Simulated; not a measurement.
**Mg: stress in a strained cell**

Mg is deformed so: equal xx and yy strain of -2 %. What stress and forces result, by LAPW, PAW and all-electron datasets made for the crystal?

Program: an electronic-structure code. Level of theory: DFT LDA, scalar-relativistic. These are calculated values, not measurements.

### Step 1. Starting point

The structure is hexagonal, space group P6_3/mmc (No. 194). Conventional cell: a = 3.209 Å, b = 3.209 Å, c = 5.210 Å, α = 90.00°, β = 90.00°, γ = 120.00°. Mg (site symmetry -6m2) is surrounded by 12 Mg at 3.20 to 3.21 Å.

Structure file:

```cif
data_structure
_symmetry_space_group_name_H-M 'P 1'
_symmetry_Int_Tables_number 1
_cell_length_a 3.2093
_cell_length_b 3.2093
_cell_length_c 5.2103
_cell_angle_alpha 90.000
_cell_angle_beta 90.000
_cell_angle_gamma 120.000
_cell_volume 46.47
loop_
_atom_site_label
_atom_site_type_symbol
_atom_site_fract_x
_atom_site_fract_y
_atom_site_fract_z
_atom_site_occupancy
Mg1 Mg 0.33333 0.66667 0.25000 1
Mg2 Mg 0.66667 0.33333 0.75000 1
```

Atoms are numbered in the order of the input: Mg1, Mg2.

### Step 2. The deformed structure

Space group P6_3/mmc before, P6_3/mmc after.

### Step 3. Full-potential LAPW

File input.yaml:

```yaml
crystal:
  lattice:
    - [3.1450861018, 0.0, 0.0]
    - [-1.5725430509, 2.7237244613, 0.0]
    - [0.0, 0.0, 5.21033]
  atoms:
    - { symbol: Mg, position: [0.3333333333, 0.6666666667, 0.25] }
    - { symbol: Mg, position: [0.6666666667, 0.3333333333, 0.75] }
kpoints:
  mp_grid: { grid: [12, 12, 7] }
  band_path:
    path:
      - [0.0, 0.0, 0.0]
      - [0.5, 0.0, 0.0]
      - [0.3333333333, 0.3333333333, 0.0]
      - [0.0, 0.0, 0.0]
      - [0.0, 0.0, 0.5]
      - [0.5, 0.0, 0.5]
      - [0.3333333333, 0.3333333333, 0.5]
      - [0.0, 0.0, 0.5]
      - [0.5, 0.0, 0.5]
    npoints: 5
scf:
  occupations: { method: fermi_dirac, width: 0.05 }
hamiltonian:
  xc: lda
  pseudopotentials: { kind: all_electron, lapw: { basis_error: 0.001 } }
output:
  forces: true
  stress: true
  eigenvalues: true
```

The run is started by

```sh
dft run input.yaml --threads 1 --pin off --max-ram 3072MiB --backend cpu --events-out ev --progress --plain --runs-dir out
```

Standard output, shortened:

```text
LAPW: plane waves up to 5.375 Å⁻¹, error target 1.0e-3 eV per atom; small_component_spin mean_spin; Mg in spheres of 1.573 Å, 10 of its electrons in bands, Dirac shells []
[...]
Pseudopotentials: kind: all_electron
Pseudopotential: Mg, LAPW, valence charge 10, Koelling and Harmon's equation, gaussian nucleus
Functional definition: SPW92
[...]
Crystal: 2 atoms, lattice volume = 44.633 Å³
Basis set: ecut = 110.05804153302788 eV, 123 PW (Γ), exchange–correlation at level 2
Bands: 14, of which v1, the nominal top of the filled ones, is band 10 counted from 1 (9 counted from 0)
Symmetry: 24 space group operations
Space group: P63/mmc (ITA 194), of the structure as read, at distance tolerance 3.5e-5 Å
k-points: 76 of 1008
[...]
SCF iter   1: F=—  HF=-10858.498269 eV  |F-HF|=—  |Δ(HF+E_count)|=         —  Δρ=7.52e-3  dr2=2.04e-2  ethr=1.02e-4  ⟨swp⟩=3.3  Hψ=8053  notcnv=0
[...]
SCF iter   6: F=-10858.477099 eV  HF=-10858.477099 eV  |F-HF|=1.16e-9  |Δ(HF+E_count)|=   5.58e-8  Δρ=2.72e-6  dr2=3.67e-9  ethr=2.27e-9  ⟨swp⟩=2.2  Hψ=3017  notcnv=0
[...]
NSCF: frozen V_eff on 41 k-points
SCF converged after 6 iterations
Free energy (F): -10858.477099 eV
[...]
E sigma→0 (E₀):  -10858.473017 eV
Entropy (-TS):   -0.008165 eV (-4.082 meV/atom)
Fermi energy:    5.408197 eV
[...]
--- Forces (eV/Å), atoms counted from 1 ---
  atom   1  Mg     0.00000000     0.00000000     0.00000000
  atom   2  Mg     0.00000000    -0.00000000    -0.00000000
[...]
--- Stress (GPa, compression-positive) ---
       -0.428135      -0.000000       0.000000
       -0.000000      -0.428135       0.000000
        0.000000       0.000000      -2.690139
  P = ⅓ Tr σ = -1.1821 GPa (-11.821 kbar)
--- Band table (eV; the first three rows and the last of 76) ---
  k-point 0: bands = ["-69.8617", "-69.8584", "-37.2988", "-37.2654", "-37.2654", "-37.2640", "-37.2605", "-37.2605", "-1.6074", "3.6452", "3.9662", "16.7092", "16.7092", "16.8591"]
[...]
```

Run time: 4 s. Hardware: 1 thread of Arm Neoverse V2, shared host; peak memory 0.23 GiB.

In short: pressure -1.18 GPa; no gap.

### Step 4. Frozen-core PAW

File input.yaml:

```yaml
crystal:
  lattice:
    - [3.1450861018, 0.0, 0.0]
    - [-1.5725430509, 2.7237244613, 0.0]
    - [0.0, 0.0, 5.21033]
  atoms:
    - { symbol: Mg, position: [0.3333333333, 0.6666666667, 0.25] }
    - { symbol: Mg, position: [0.6666666667, 0.3333333333, 0.75] }
kpoints:
  mp_grid: { grid: [12, 12, 7] }
scf:
  occupations: { method: fermi_dirac, width: 0.05 }
hamiltonian:
  xc: lda
  pseudopotentials: { kind: paw }
output:
  forces: true
  stress: true
  eigenvalues: true
  efg: { contact_densities: true }
```

The run is started by

```sh
dft run input.yaml --threads 1 --pin off --max-ram 3072MiB --backend cpu --events-out ev --progress --plain --runs-dir out
```

Standard output, shortened:

```text
[...]
Pseudopotentials: kind: paw
Pseudopotential: Mg, paw, valence charge 10, recommended cutoff 420 eV (normal)
Functional definition: SPW92
[...]
Crystal: 2 atoms, lattice volume = 44.633 Å³
Basis set: ecut = 420 eV, 881 PW (Γ)
Bands: 14, of which v1, the nominal top of the filled ones, is band 10 counted from 1 (9 counted from 0)
Symmetry: 24 space group operations
Space group: P63/mmc (ITA 194), of the structure as read, at distance tolerance 3.5e-5 Å
k-points: 76 of 1008
[...]
SCF iter   1: F=—  HF=-3803.205724 eV  |F-HF|=—  |Δ(HF+E_count)|=         —  Δρ=6.26e-3  dr2=6.08e-3  ethr=1.77e-3  ⟨swp⟩=5.7  Hψ=5580  notcnv=0
[...]
SCF iter   6: F=-3803.197729 eV  HF=-3803.197729 eV  |F-HF|=1.33e-10  |Δ(HF+E_count)|=   1.08e-8  Δρ=4.54e-7  dr2=5.39e-11  ethr=3.53e-11  ⟨swp⟩=1.9  Hψ=3295  notcnv=0
[...]
SCF converged after 6 iterations
Free energy (F): -3803.197729 eV
[...]
--- Forces (eV/Å), atoms counted from 1 ---
  atom   1  Mg     0.00000000     0.00000000     0.00000000
  atom   2  Mg     0.00000000    -0.00000000    -0.00000000
[...]
--- Stress (GPa, compression-positive) ---
       -0.457241      -0.000000       0.000000
        0.000000      -0.457241       0.000000
        0.000000       0.000000      -2.718568
  P = ⅓ Tr σ = -1.2110 GPa (-12.110 kbar)
--- PAW observables at the nuclei: V_zz in 10²¹ V/m², potentials from the cell's mean, atoms counted from 1 ---
  atom   1  Mg V_zz =    +0.210881   η = 0.0000   by run symmetry: allowed
            electrostatic potential = -1098.128948 V   contact ρ = 7718.152297 e/Å³
  atom   2  Mg V_zz =    +0.210881   η = 0.0000   by run symmetry: allowed
            electrostatic potential = -1098.128948 V   contact ρ = 7718.152297 e/Å³
--- Band table (eV; the first three rows and the last of 76) ---
  k-point 0: bands = ["-69.6110", "-69.6078", "-37.0557", "-37.0222", "-37.0222", "-37.0209", "-37.0173", "-37.0173", "-1.3492", "3.9024", "4.2243", "16.9561", "16.9561", "17.1061"]
[...]
```

It took 1.8 s on 1 thread of Arm Neoverse V2, shared host; peak memory 0.3 GiB.

In short: pressure -1.21 GPa; no gap; Vzz Mg1 0.21 (η = 0.00) (10²¹ V/m²).

### Step 5. All-electron PAW on datasets made for the crystal

Changes to input.yaml since step 4:

```diff
@@ -14,3 +14,3 @@
   xc: lda
-  pseudopotentials: { kind: paw }
+  pseudopotentials: { kind: all_electron, datasets: crystal }
 output:
```

The run is started by

```sh
dft run input.yaml --threads 1 --pin off --max-ram 3072MiB --backend cpu --events-out ev --progress --plain --runs-dir out
```

Standard output, shortened:

```text
[...]
band count auto-derived: 7 (N_el = 4.0; filled up to band 2; 6 by the electrons, moments and atoms)
[...]
Pseudopotentials: kind: all_electron
Pseudopotential: Mg, paw, valence charge 2, recommended cutoff 100 eV (normal), Koelling and Harmon's equation, gaussian nucleus
Functional definition: SPW92
[...]
Crystal: 2 atoms, lattice volume = 44.633 Å³
Basis set: ecut = 100 eV, 99 PW (Γ)
Bands: 7, of which v1, the nominal top of the filled ones, is band 2 counted from 1 (1 counted from 0)
Symmetry: 24 space group operations
Space group: P63/mmc (ITA 194), of the structure as read, at distance tolerance 3.5e-5 Å
k-points: 76 of 1008
[...]
SCF iter   1: F=—  HF=-10858.509144 eV  |F-HF|=—  |Δ(HF+E_count)|=         —  Δρ=1.24e-2  dr2=8.23e-2  ethr=2.00e-3  ⟨swp⟩=3.8  Hψ=3616  notcnv=0
[...]
  The terms above E_closure are by the made datasets' own strengths, without shells solved beside the bands.
--- Forces (eV/Å), atoms counted from 1 ---
  atom   1  Mg     0.00000000     0.00000000     0.00000000
  atom   2  Mg     0.00000000    -0.00000000    -0.00000000
[...]
--- Stress (GPa, compression-positive) ---
       -0.431814       0.000000       0.000000
        0.000000      -0.431814       0.000000
        0.000000       0.000000      -2.693943
  P = ⅓ Tr σ = -1.1859 GPa (-11.859 kbar)
--- PAW observables at the nuclei: V_zz in 10²¹ V/m², potentials from the cell's mean, atoms counted from 1 ---
  atom   1  Mg V_zz =    +0.222481   η = 0.0000   by run symmetry: allowed
            electrostatic potential = -1096.172649 V   contact ρ = 7722.428350 e/Å³
  atom   2  Mg V_zz =    +0.222481   η = 0.0000   by run symmetry: allowed
            electrostatic potential = -1096.172649 V   contact ρ = 7722.428350 e/Å³
--- Band table (eV; the first three rows and the last of 76) ---
  k-point 0: bands = ["-1.6074", "3.6452", "3.9661", "16.7090", "16.7090"]
[...]
```

It took 1.5 s on 1 thread of Arm Neoverse V2, shared host; peak memory 0.25 GiB.

Read from it: pressure -1.19 GPa; no gap; Vzz Mg1 0.22 (η = 0.00) (10²¹ V/m²).

### Step 6. Side by side

Stress (GPa, compression positive):

| method | xx | yy | zz | yz | xz | xy |
| --- | --- | --- | --- | --- | --- | --- |
| LAPW | -0.43 | -0.43 | -2.69 | 0.00 | 0.00 | 0.00 |
| PAW | -0.46 | -0.46 | -2.72 | 0.00 | 0.00 | 0.00 |
| crystal datasets | -0.43 | -0.43 | -2.69 | 0.00 | 0.00 | 0.00 |

```
          method  pressure (GPa)  Vzz Mg1 (10²¹ V/m²)  SCF cycles, all passes
            LAPW           -1.18                    –                       6
             PAW           -1.21                 0.21                       6
crystal datasets           -1.19                 0.22                       5
```

### Step 7. Results

```
                                 quantity                                              value
                                 pressure  LAPW -1.18, PAW -1.21, crystal datasets -1.19 GPa
largest shear or deviatoric stress (LAPW)                                           1.51 GPa
```

In words: The largest part of the stress beyond the pressure is 1.51 GPa in size, in the zz component; the atoms are carried along and not relaxed. No run of the undeformed cell stands beside it, so the pressure holds what the given cell had before the change. PAW: stress within 0.03 GPa of LAPW. Crystal datasets: stress within 0.01 GPa of LAPW.
